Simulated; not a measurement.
# Mo4Ru: from a guess to a relaxed structure, part 3 of 4

Where does this trial cell of Mo4Ru go when cell and atoms are let free?

DFT PBE, scalar-relativistic, plane waves, PAW.

### Step 4. Spin check on a coarse mesh

input.yaml

```yaml
crystal:
  lattice:
    - [-2.8696770262, 2.8696770262, 2.8696770262]
    - [2.8696770262, -2.8696770262, 2.8696770262]
    - [2.8696770262, 2.8696770262, -2.8696770262]
  atoms:
    - { symbol: Mo, position: [0.0, 0.5, 0.0], spin: 1.0 }
    - { symbol: Mo, position: [0.5, 0.5, 0.5], spin: 1.0 }
    - { symbol: Mo, position: [0.0, 0.0, 0.5], spin: 1.0 }
    - { symbol: Mo, position: [0.5, 0.0, 0.0], spin: 1.0 }
    - { symbol: Ru, position: [0.0, 0.0, 0.0], spin: 1.0 }
basis:
  ecutwfc: 420
kpoints:
  mp_grid: { grid: [4, 4, 4] }
hamiltonian:
  xc: pbe
scf:
  occupations: { method: gaussian, width: 0.1 }
  lower_state_search: "off"
output:
  forces: true
  stress: true
  eigenvalues: true
  populations: true
magnetization:
  spin_polarized: true
```

Launch:

```console
$ dft run input.yaml --threads 1 --pin off --max-ram 2560MiB --backend cpu --events-out ev --progress --plain --runs-dir out
```

What it wrote, shortened:

```text
[...]
SCF converged after 18 iterations
Magnetization: 0.2854 μB (36.1427 up, 35.8573 down)
Absolute magnetization: 0.2873 μB (∫|ρ↑−ρ↓|, with the PAW one-centre terms)
Spin contamination: 0.0004 ħ² per cell (⟨S²⟩ above its minimum at these occupations)
[...]
        0.000000      -0.036859      -0.000000
       -0.000000      -0.000000      -0.036859
  P = ⅓ Tr σ = -0.0369 GPa (-0.369 kbar)
--- Band table (eV; the first three rows and the last of 16) ---
[...]
--- Löwdin populations: 5 sites ---
  site symbol       q [e]    m [muB]
     0     Mo     13.9487     0.0693
     1     Mo     13.9487     0.0693
     2     Mo     13.9487     0.0693
     3     Mo     13.9487     0.0693
     4     Ru     15.9458     0.0049
  spilling = 0.003601 (of n_electrons = 72.000000)
```

Wall time 22 s (1 thread of Intel Xeon at 2.50GHz (Skylake/Cascade Lake), shared host); peak memory 0.41 GiB.

Site by site:

```tsv
atom	moment in the atom's sphere (μB)	Löwdin electrons
Mo1	0.05	13.95
Mo2	0.05	13.95
Mo3	0.05	13.95
Mo4	0.05	13.95
Ru5	0.00	15.95
```

The Löwdin counts miss 0.26 of the 72 electrons, which the atomic orbitals do not span, so they are no charges.

The same cell is solved with trial moments on Mo and Ru. The largest site moment that stays is 0.05 μB and the cell's total 0.29 μB. The workflow keeps spin only above 0.25 μB on a site, so the next run goes without spin.

### Step 5. Final relaxation

The end of the coarse run is made exact in the group found at a tolerance of 0.06 Å and reduced to its primitive cell.

input.yaml

```yaml
crystal:
  lattice:
    - [-2.8696770262, 2.8696770262, 2.8696770262]
    - [2.8696770262, -2.8696770262, 2.8696770262]
    - [2.8696770262, 2.8696770262, -2.8696770262]
  atoms:
    - { symbol: Mo, position: [0.0, 0.5, 0.0] }
    - { symbol: Mo, position: [0.5, 0.5, 0.5] }
    - { symbol: Mo, position: [0.0, 0.0, 0.5] }
    - { symbol: Mo, position: [0.5, 0.0, 0.0] }
    - { symbol: Ru, position: [0.0, 0.0, 0.0] }
basis:
  ecutwfc: 420
kpoints:
  mp_grid: { grid: [10, 10, 10] }
hamiltonian:
  xc: pbe
scf:
  occupations: { method: gaussian, width: 0.1 }
output:
  forces: true
  stress: true
  eigenvalues: true
  write_density: true
  write_potential: true
  elf: true
  volumetric_format: npy
relax:
  adjacent_minimum: "off"
  f_tol: 0.01
  max_steps: 80
  cell: { stress_tol: 0.05 }
```

Launch:

```console
$ dft run input.yaml --threads 1 --pin off --max-ram 2560MiB --backend cpu --events-out ev --progress --plain --runs-dir out
```

What it wrote:

```text
Warning: RAYON_NUM_THREADS=1 ignored (pool sized by the plan → 1); use --threads N
Engine: dft, x86_64-unknown-linux-gnu
Pseudopotentials: kind: paw
Pseudopotential: Mo, paw, valence charge 14, recommended cutoff 420 eV (normal), Mo.paw
Pseudopotential: Ru, paw, valence charge 16, recommended cutoff 420 eV (normal), Ru.paw
Functional definition: PBE
  parameter kappa = 0.804
  parameter beta = 0.06672455060314922
  exchange = pbe_x(kappa = kappa, mu = beta*pi^2/3)
  correlation = pbe_c(beta = beta)
Crystal: 5 atoms, lattice volume = 94.528 Å³
Basis set: ecut = 420 eV, 1865 PW (Γ), exchange–correlation on 72×72×72 points (8 copies of the dense FFT grid, shifted against one another)
Bands: 44, of which v1, the nominal top of the filled ones, is band 36 counted from 1 (35 counted from 0)
Symmetry: 48 space group operations
Space group: Im-3m (ITA 229), of the structure as read, at distance tolerance 4.6e-5 Å
k-points: 47 of 1000
Non-local potential: Mo, projectors of the file, l = 0: 3, l = 1: 2, l = 2: 2, l = 3: 1
Non-local potential: Ru, projectors of the file, l = 0: 3, l = 1: 2, l = 2: 2, l = 3: 1
PAW form: soft (Blöchl's): semilocal exchange-correlation on the pseudo side does not see the compensation charge
PAW one-centre angular grid: Mo, 590 points (default); XC on 64 Gauss nodes
PAW one-centre angular grid: Ru, 590 points (default); XC on 64 Gauss nodes
Initial density: superposition of atomic densities (neutral atoms: chi_scale 0, normalization atom), corrected by the library's trained network
Initial wavefunctions: pseudopotential atomic-orbital guess
Functional: x = pbe(κ = 0.804, μ = 0.2195149727645171), c = pbe(β = 0.06672455060314922)
SCF iter   1: F=—  HF=-25696.094698 eV  |F-HF|=—  |Δ(HF+E_count)|=         —  Δρ=6.34e-3  dr2=2.36e-2  ethr=1.77e-3  ⟨swp⟩=4.5  Hψ=6847  notcnv=0
preconditioner: auto → Kerker (q_TF=auto, 2.607 Å⁻¹)  [metal: Δε(μ)=0.008 eV  Ē_g=3.845 eV  σ=0.100 eV  W_gap=0.04  n_scr=18 (ndim 8)  ℏωp=21.6 eV  f_vac=0.000  D(μ)=7.74/eV (n_scr^D=86)]
SCF iter   2: F=—  HF=-25696.091075 eV  |F-HF|=—  |Δ(HF+E_count)|=   3.62e-3  Δρ=3.44e-3  dr2=6.49e-3  ethr=3.28e-5  ⟨swp⟩=2.0  Hψ=2579  notcnv=0
SCF iter   3: F=—  HF=-25696.089895 eV  |F-HF|=—  |Δ(HF+E_count)|=   1.18e-3  Δρ=6.07e-4  dr2=3.84e-4  ethr=9.01e-6  ⟨swp⟩=2.2  Hψ=3030  notcnv=0
SCF iter   4: F=—  HF=-25696.089854 eV  |F-HF|=—  |Δ(HF+E_count)|=   4.08e-5  Δρ=1.51e-4  dr2=3.83e-5  ethr=5.33e-7  ⟨swp⟩=1.9  Hψ=2444  notcnv=0
SCF iter   5: F=—  HF=-25696.089849 eV  |F-HF|=—  |Δ(HF+E_count)|=   5.90e-6  Δρ=4.35e-5  dr2=1.80e-6  ethr=5.32e-8  ⟨swp⟩=2.2  Hψ=2770  notcnv=0
SCF iter   6: F=-25696.089849 eV  HF=-25696.089849 eV  |F-HF|=2.42e-8  |Δ(HF+E_count)|=   1.45e-7  Δρ=1.01e-5  dr2=8.58e-8  ethr=1.39e-10  ⟨swp⟩=10.1  Hψ=14425  notcnv=0
SCF 1 converged in 6 iterations: F = -25696.089849 eV  dr2 = 8.58e-8
relax step   1: F+E_penalty+E_count = -25696.08984868 eV  Δ(F+E_penalty+E_count) = +0.000e0 eV  max|allowed force component| = 1.620e-29 eV/Å  Δτ_max = 0.0000 Å  P = +0.205 GPa  Ω = 94.528 Å³  (6 SCF iters, dr2 threshold 1.00e-7 eV, accepted)
Crystal: 5 atoms, lattice volume = 94.752 Å³
Initial density: handed on by an earlier stage of this run
Initial wavefunctions: those handed on with the density
iter 1 solved again at ethr=1.31e-8 eV; its pass at ethr=3.10e-3 eV (dr2=9.46e-6 eV) is discarded
SCF iter   1: F=—  HF=-25696.089772 eV  |F-HF|=—  |Δ(HF+E_count)|=         —  Δρ=1.23e-4  dr2=7.83e-6  ethr=1.31e-8  ⟨swp⟩=3.3  Hψ=10386  notcnv=0
preconditioner: auto → Kerker (q_TF=auto, 2.606 Å⁻¹)  [metal: Δε(μ)=0.004 eV  Ē_g=3.830 eV  σ=0.100 eV  W_gap=0.03  n_scr=18 (ndim 8)  ℏωp=21.6 eV  f_vac=0.000  D(μ)=7.82/eV (n_scr^D=86)]
SCF iter   2: F=—  HF=-25696.089773 eV  |F-HF|=—  |Δ(HF+E_count)|=   8.07e-7  Δρ=7.20e-5  dr2=2.89e-6  ethr=1.09e-8  ⟨swp⟩=1.0  Hψ=2068  notcnv=0
iter 3 did not close the SCF: its close was put off for the readings that it lacked (scf_convergence_deferred on its scf_iter line)
SCF iter   3: F=-25696.089773 eV  HF=-25696.089773 eV  |F-HF|=8.69e-10  |Δ(HF+E_count)|=   5.77e-7  Δρ=8.27e-6  dr2=4.44e-8  ethr=4.02e-9  ⟨swp⟩=2.1  Hψ=3239  notcnv=0
iter 4 did not close the SCF: its close was put off for the readings that it lacked (scf_convergence_deferred on its scf_iter line)
SCF iter   4: F=-25696.089773 eV  HF=-25696.089773 eV  |F-HF|=6.18e-11  |Δ(HF+E_count)|=   1.00e-8  Δρ=1.10e-6  dr2=1.20e-9  ethr=6.17e-11  ⟨swp⟩=2.1  Hψ=2986  notcnv=0
iter 5 did not close the SCF: its close was put off for the readings that it lacked (scf_convergence_deferred on its scf_iter line)
SCF iter   5: F=-25696.089773 eV  HF=-25696.089773 eV  |F-HF|=3.27e-11  |Δ(HF+E_count)|=  2.76e-10  Δρ=3.99e-7  dr2=1.42e-10  ethr=1.66e-12  ⟨swp⟩=2.6  Hψ=3442  notcnv=0
SCF iter   6: F=-25696.089773 eV  HF=-25696.089773 eV  |F-HF|=3.64e-12  |Δ(HF+E_count)|=  4.73e-11  Δρ=1.11e-7  dr2=1.25e-11  ethr=1.00e-12  ⟨swp⟩=4.8  Hψ=8715  notcnv=0
SCF 2 converged in 6 iterations: F = -25696.089773 eV  dr2 = 1.25e-11
relax step   2: F+E_penalty+E_count = -25696.08977349 eV  Δ(F+E_penalty+E_count) = +7.518e-5 eV  max|allowed force component| = 1.591e-29 eV/Å  Δτ_max = 0.0000 Å  P = -0.224 GPa  Ω = 94.752 Å³  energy of the carried Pulay correction = -6.151e-5 eV  (6 SCF iters, dr2 threshold 1.05e-7 eV, rejected (line search))
Crystal: 5 atoms, lattice volume = 94.635 Å³
iter 1 solved again at ethr=3.32e-9 eV; its pass at ethr=3.10e-3 eV (dr2=2.39e-6 eV) is discarded
SCF iter   1: F=—  HF=-25696.089887 eV  |F-HF|=—  |Δ(HF+E_count)|=         —  Δρ=6.21e-5  dr2=1.98e-6  ethr=3.32e-9  ⟨swp⟩=3.1  Hψ=10259  notcnv=0
preconditioner: auto → Kerker (q_TF=auto, 2.607 Å⁻¹)  [metal: Δε(μ)=0.006 eV  Ē_g=3.835 eV  σ=0.100 eV  W_gap=0.03  n_scr=18 (ndim 8)  ℏωp=21.6 eV  f_vac=0.000  D(μ)=7.82/eV (n_scr^D=86)]
SCF iter   2: F=—  HF=-25696.089888 eV  |F-HF|=—  |Δ(HF+E_count)|=   7.05e-8  Δρ=3.61e-5  dr2=7.21e-7  ethr=2.74e-9  ⟨swp⟩=1.0  Hψ=2068  notcnv=0
SCF iter   3: F=—  HF=-25696.089888 eV  |F-HF|=—  |Δ(HF+E_count)|=   1.50e-7  Δρ=4.05e-6  dr2=1.02e-8  ethr=1.00e-9  ⟨swp⟩=2.2  Hψ=3304  notcnv=0
SCF iter   4: F=—  HF=-25696.089888 eV  |F-HF|=—  |Δ(HF+E_count)|=   2.36e-9  Δρ=4.46e-7  dr2=2.30e-10  ethr=1.41e-11  ⟨swp⟩=2.0  Hψ=3530  notcnv=0
iter 5 did not close the SCF: its close was put off for the readings that it lacked (scf_convergence_deferred on its scf_iter line)
SCF iter   5: F=-25696.089888 eV  HF=-25696.089888 eV  |F-HF|=7.28e-12  |Δ(HF+E_count)|=  4.37e-11  Δρ=1.39e-7  dr2=1.55e-11  ethr=1.00e-12  ⟨swp⟩=2.0  Hψ=2173  notcnv=0
SCF iter   6: F=-25696.089888 eV  HF=-25696.089888 eV  |F-HF|=0.00e0  |Δ(HF+E_count)|=    0.00e0  Δρ=3.31e-8  dr2=1.43e-12  ethr=1.00e-12  ⟨swp⟩=4.1  Hψ=8493  notcnv=0
SCF 3 converged in 6 iterations: F = -25696.089888 eV  dr2 = 1.43e-12
relax step   3: F+E_penalty+E_count = -25696.08988770 eV  Δ(F+E_penalty+E_count) = -3.902e-5 eV  max|allowed force component| = 9.088e-29 eV/Å  Δτ_max = 0.0000 Å  P = -0.000 GPa  Ω = 94.635 Å³  energy of the carried Pulay correction = -2.938e-5 eV  (6 SCF iters, accepted)
Initial wavefunctions: pseudopotential atomic-orbital guess (no wavefunctions were taken with the density)
iter 1 solved again at ethr=9.01e-8 eV; its pass at ethr=3.10e-3 eV (dr2=6.49e-5 eV) is discarded
SCF iter   1: F=—  HF=-25696.089919 eV  |F-HF|=—  |Δ(HF+E_count)|=         —  Δρ=2.71e-6  dr2=2.00e-9  ethr=9.01e-8  ⟨swp⟩=3.8  Hψ=13038  notcnv=0
eigensolver tolerance schedule: the retry pair's looser diagonalisation over-reported the residual by 32408.06 of it (diagonalisation noise at 16.26 of the residual, at the tolerance the schedule requests for it); recorded, not acted on — ethr = c·dr2/N_el stays at c = 1.0e-1
SCF iter   2: F=—  HF=-25696.089917 eV  |F-HF|=—  |Δ(HF+E_count)|=   2.51e-6  Δρ=1.41e-6  dr2=4.65e-10  ethr=2.78e-12  ⟨swp⟩=3.7  Hψ=4675  notcnv=0
SCF iter   3: F=—  HF=-25696.089917 eV  |F-HF|=—  |Δ(HF+E_count)|=  7.28e-11  Δρ=6.65e-7  dr2=1.15e-10  ethr=1.00e-12  ⟨swp⟩=1.0  Hψ=2068  notcnv=0
iter 4 did not close the SCF: its close was put off for the readings that it lacked (scf_convergence_deferred on its scf_iter line)
SCF iter   4: F=-25696.089917 eV  HF=-25696.089917 eV  |F-HF|=7.28e-12  |Δ(HF+E_count)|=  2.91e-11  Δρ=4.28e-8  dr2=3.55e-12  ethr=1.00e-12  ⟨swp⟩=1.0  Hψ=2068  notcnv=0
iter 5 did not close the SCF: its close was put off for the readings that it lacked (scf_convergence_deferred on its scf_iter line)
SCF iter   5: F=-25696.089917 eV  HF=-25696.089917 eV  |F-HF|=0.00e0  |Δ(HF+E_count)|=    0.00e0  Δρ=2.18e-8  dr2=1.24e-12  ethr=1.00e-12  ⟨swp⟩=1.0  Hψ=2068  notcnv=0
iter 6 did not close the SCF: its close was put off for the readings that it lacked (scf_convergence_deferred on its scf_iter line)
SCF iter   6: F=-25696.089917 eV  HF=-25696.089917 eV  |F-HF|=7.28e-12  |Δ(HF+E_count)|=    0.00e0  Δρ=7.40e-9  dr2=1.11e-13  ethr=1.00e-12  ⟨swp⟩=1.0  Hψ=2068  notcnv=0
iter 7 did not close the SCF: its close was put off for the readings that it lacked (scf_convergence_deferred on its scf_iter line)
SCF iter   7: F=-25696.089917 eV  HF=-25696.089917 eV  |F-HF|=0.00e0  |Δ(HF+E_count)|=    0.00e0  Δρ=2.35e-9  dr2=1.06e-14  ethr=1.00e-12  ⟨swp⟩=1.0  Hψ=2068  notcnv=0
SCF iter   8: F=-25696.089917 eV  HF=-25696.089917 eV  |F-HF|=7.28e-12  |Δ(HF+E_count)|=    0.00e0  Δρ=3.75e-10  dr2=1.10e-16  ethr=1.00e-12  ⟨swp⟩=2.4  Hψ=6051  notcnv=0
SCF 4 converged in 8 iterations: F = -25696.089917 eV  dr2 = 1.10e-16
relax step   4: F+E_penalty+E_count = -25696.08991691 eV  Δ(F+E_penalty+E_count) = -2.921e-5 eV  max|allowed force component| = 9.172e-29 eV/Å  Δτ_max = 0.0000 Å  P = -0.001 GPa  Ω = 94.635 Å³  stress off target by 5.13e-4 GPa  SCF on the basis re-selected at this cell (its energy is not comparable with the rows above)  (8 SCF iters)
basis re-selected at this cell: Δ(F+E_penalty+E_count) = -2.921e-5 eV, ΔP = -0.000 GPa vs the last step (what re-selecting the basis moved, of the pressure what is left beyond the Pulay correction that the steps carried, after the strain that the cell walked since its last selection, with what the two solves' SCF thresholds leave and, on support functions, any second-order correction that the steps lacked; it is no measure of the basis error at this ecutwfc). This SCF's stress stands 5.13e-4 GPa from its target on what of the cell is left free (relax.cell.stress_tol is 5.00e-2 GPa) and its largest allowed force component is 9.17e-29 eV/Å (relax.f_tol is 1.00e-2 eV/Å): within both
SCF converged after 8 iterations
Free energy (F): -25696.089917 eV
Harris-Foulkes:  -25696.089917 eV  (|F-HF|=7.28e-12)
Internal energy: -25696.050841 eV  (E = F + TS)
E sigma→0 (E₀):  -25696.070379 eV
Entropy (-TS):   -0.039076 eV (-7.815 meV/atom)
Fermi energy:    16.619655 eV
--- Per-component energies (eV) ---
  E_band       = -631.364531
  E_kinetic    = 2273.687108
  E_local      = -6233.847989  (includes V_loc(G=0)·N_el)
  E_nonlocal   = 920.737864
  E_hartree    = 2177.768165
  E_xc         = -918.560200
  E_vxc        = -1147.222844  (∫ρ·V_xc dr)
  E_paw        = -16267.662151  (= ΣΔE_a)
  E_vpaw       = -800.254987  (= ΣTr[D̂ρ^β])
  E_aug_tail   = -0.000012  (compensation charges beyond the density's cutoff)
  E_ewald      = -7648.173625
  E_smearing   = -0.039076  (= −TS)
  E_closure    = 0.000000  (closes the sum)
  Σ components = -25696.089917   (vs F -25696.089917, Δ=0.00e0)
--- Forces (eV/Å), atoms counted from 1 ---
  atom   1  Mo     0.00000000    -0.00000000     0.00000000
  atom   2  Mo     0.00000000    -0.00000000     0.00000000
  atom   3  Mo     0.00000000     0.00000000    -0.00000000
  atom   4  Mo     0.00000000    -0.00000000    -0.00000000
  atom   5  Ru    -0.00000000     0.00000000     0.00000000
  max |Σ_I F_I| component: 2.53e-28 eV/Å
--- Stress (GPa, compression-positive) ---
       -0.000513      -0.000000       0.000000
       -0.000000      -0.000513       0.000000
       -0.000000       0.000000      -0.000513
  P = ⅓ Tr σ = -0.0005 GPa (-0.005 kbar)
--- Band table (eV; the first three rows and the last of 47) ---
  k-point 0: bands = ["-56.7526", "-44.5215", "-44.4009", "-44.4009", "-44.4009", "-26.9067", "-26.9067", "-26.9067", "-18.7729", "-18.7729", "-18.7729", "-18.7648", "-18.7648", "-18.7648", "-18.2613", "-18.2577", "-18.2577", "-18.2577", "-18.1324", "-18.1324", "10.0844", "10.8120", "10.8120", "11.1767", "11.1767", "11.1767", "12.4242", "13.2973", "13.2973", "15.3572", "15.3572", "15.3572", "17.2878", "17.2878", "17.2878", "17.5785", "17.5785", "18.5751", "18.5751", "18.5751", "20.0233", "20.0233", "20.0233", "20.3576"]
  k-point 1: bands = ["-56.7525", "-44.5188", "-44.4041", "-44.4010", "-44.4009", "-26.9066", "-26.9032", "-26.9001", "-18.7793", "-18.7704", "-18.7629", "-18.7573", "-18.7557", "-18.7494", "-18.2750", "-18.2746", "-18.2709", "-18.2560", "-18.1479", "-18.1389", "10.2059", "10.8868", "10.8980", "11.2211", "11.2348", "11.3017", "12.5079", "13.3617", "13.3706", "15.2933", "15.3606", "15.4429", "17.0306", "17.1870", "17.2436", "17.4676", "17.4811", "18.3742", "18.4746", "18.4786", "19.2967", "19.3860", "19.6220", "19.6875"]
  k-point 2: bands = ["-56.7523", "-44.5109", "-44.4133", "-44.4015", "-44.4011", "-26.9063", "-26.8942", "-26.8827", "-18.7987", "-18.7699", "-18.7334", "-18.7322", "-18.7221", "-18.7046", "-18.3230", "-18.3145", "-18.3088", "-18.2508", "-18.1929", "-18.1551", "10.5210", "11.0907", "11.1490", "11.3420", "11.4335", "11.6652", "12.7652", "13.5489", "13.5821", "15.0995", "15.3769", "15.6969", "16.3223", "16.8533", "17.0645", "17.1185", "17.2916", "18.0092", "18.1710", "18.2375", "18.4912", "18.7169", "18.8747", "18.9136"]
  k-point 46: bands = ["-56.7512", "-44.4660", "-44.4660", "-44.4660", "-44.3393", "-26.8359", "-26.8359", "-26.8359", "-18.9998", "-18.8440", "-18.8440", "-18.7726", "-18.7726", "-18.7726", "-18.2693", "-18.2693", "-18.2693", "-18.1831", "-18.1831", "-18.1831", "13.0750", "13.0750", "13.0750", "13.2225", "13.2225", "13.8641", "13.8641", "13.8641", "13.9334", "13.9334", "13.9334", "13.9743", "13.9743", "13.9743", "15.4483", "16.5273", "16.5273", "16.5273", "16.8610", "16.8610", "16.8610", "17.5757", "17.5757", "18.3488"]
--- Relaxed structure (3 steps of the walk, 2 accepted, 1 SCFs on fresh bases) ---
  F+E_penalty+E_count = -25696.08991691 eV   max|allowed force component| = 9.172e-29 eV/Å   (the final SCF, on the basis selected at the relaxed cell)
  cell:  # Å, volume = 94.6349 Å³
    - [-2.8707609867057573, 2.8707609867057573, 2.8707609867057573]
    - [2.8707609867057573, -2.8707609867057573, 2.8707609867057573]
    - [2.8707609867057573, 2.8707609867057573, -2.8707609867057573]
  atoms:
    - { symbol: Mo, position: [0.0, 0.49999999999999994, 0.0] }
    - { symbol: Mo, position: [0.49999999999999994, 0.49999999999999994, 0.49999999999999994] }
    - { symbol: Mo, position: [0.0, 0.0, 0.49999999999999994] }
    - { symbol: Mo, position: [0.49999999999999994, 0.0, 0.0] }
    - { symbol: Ru, position: [-2.2253813776516605e-49, 2.543293003030473e-48, 3.973895317235113e-48] }
```

Run time: 1.8 min. Hardware: 1 thread of Intel Xeon at 2.50GHz (Skylake/Cascade Lake), shared host; peak memory 0.49 GiB.

Relaxation path:

| step | energy from step 1 (eV/cell) | largest force component (eV/Å) | pressure (GPa) | volume (Å³) |
| --- | --- | --- | --- | --- |
| 1 | 0.0000 | 0.0000 | 0.20 | 94.53 |
| 2 | 0.0001 | 0.0000 | -0.22 | 94.75 |
| 3 | 0.0000 | 0.0000 | 0.00 | 94.63 |
| 4 | -0.0001 | 0.0000 | 0.00 | 94.63 |

Step 1 is the start. Step 4 repeats the geometry before it on a plane-wave basis chosen anew for that cell, so its energy need not be comparable with the rows above. Step 2 was tried and not accepted.

Lengths and angles in the start's conventional setting:

|  | before | after | change |
| --- | --- | --- | --- |
| a (Å) | 5.739 | 5.742 | 0.0 % |
| b (Å) | 5.739 | 5.742 | 0.0 % |
| c (Å) | 5.739 | 5.742 | 0.0 % |
| volume (Å³/atom) | 18.91 | 18.93 | +0.1 % |
| shortest distance (Å) | 2.485 | 2.486 | 0.0 % |
| space group (0.01 Å) | Im-3m | Im-3m | same |

Forces and stress were held to the start's 48 operations: a distortion of lower symmetry was not tested.

Axes a, b and c in the maps are those of this run's conventional cell (a, b, c = 5.742, 5.742, 5.742 Å).

Density in a lattice plane of the grid's cell (edges 5.74 and 5.74 Å, at 0.250 of the third edge), which holds Mo.

Ten even steps from '0' (0.12 e/Å³) to '9' (6.49 e/Å³):
```
000000000000000000000000
000001210000000001210000
000135653100000135653100
001369996300000369996310
001489998410001489998410
000369996310001369996300
000135653100000135653100
000001210000000001210000
000000000000000000000000
000000000000000000000000
000000000000000000000000
000001210000000001210000
000135653100000135653100
000369996310001369996300
001489998410001489998410
001369996300000369996310
000135653100000135653100
000001210000000001210000
000000000000000000000000
000000000000000000000000
```
Columns run along the first of these edges and rows up along the second, over one cell in 24 and 20 even steps from the bottom left corner. Atoms in the plane (fractional): Mo at (0.75, 0.75), Mo at (0.25, 0.25), Mo at (0.25, 0.75), Mo at (0.75, 0.25).

ELF in the same plane.

Ten even steps from ' ' (0.21) to '@' (0.75):
```
----::................::--::................::--
--::    ..==**++::    ..::..    ::++**==..    ::
--..  ::**@@@@@@##--  ..::..  --##@@@@@@**::  ..
::..::**@@%%**%%@@##::..::..::##@@%%**%%@@**::..
::..--%%@@++  ++@@%%--..::..--%%@@++  ++@@%%--..
::..::##@@%%**%%@@**::..::..::**@@%%**%%@@##::..
::..  --##@@@@@@**::  ..--..  ::**@@@@@@##--  ..
::..    ::++**==..    ::--::    ..==**++::    ..
--::................::------::................::
------::::::::::------------------::::::::::----
--::................::------::................::
::..    ::++**==..    ::--::    ..==**++::    ..
::..  --##@@@@@@**::  ..--..  ::**@@@@@@##--  ..
::..::##@@%%**%%@@**::..::..::**@@%%**%%@@##::..
::..--%%@@++..++@@%%--..::..--%%@@++  ++@@%%--..
::..::**@@%%**%%@@##::..::..::##@@%%**%%@@**::..
--..  ::**@@@@@@##--  ..::..  --##@@@@@@**::  ..
--::    ..==**++::    ..::..    ::++**==..    ::
----::................::--::................::--
----------::::::::::----------::::::::::--------
```
Columns run along the first of these edges and rows up along the second, over one cell in 24 and 20 even steps from the bottom left corner. Atoms in the plane (fractional): Mo at (0.75, 0.75), Mo at (0.25, 0.25), Mo at (0.25, 0.75), Mo at (0.75, 0.25).

Both are smooth fields of the valence electrons: close to the nuclei they are not physical.

(Continued in part 4 of 4.)
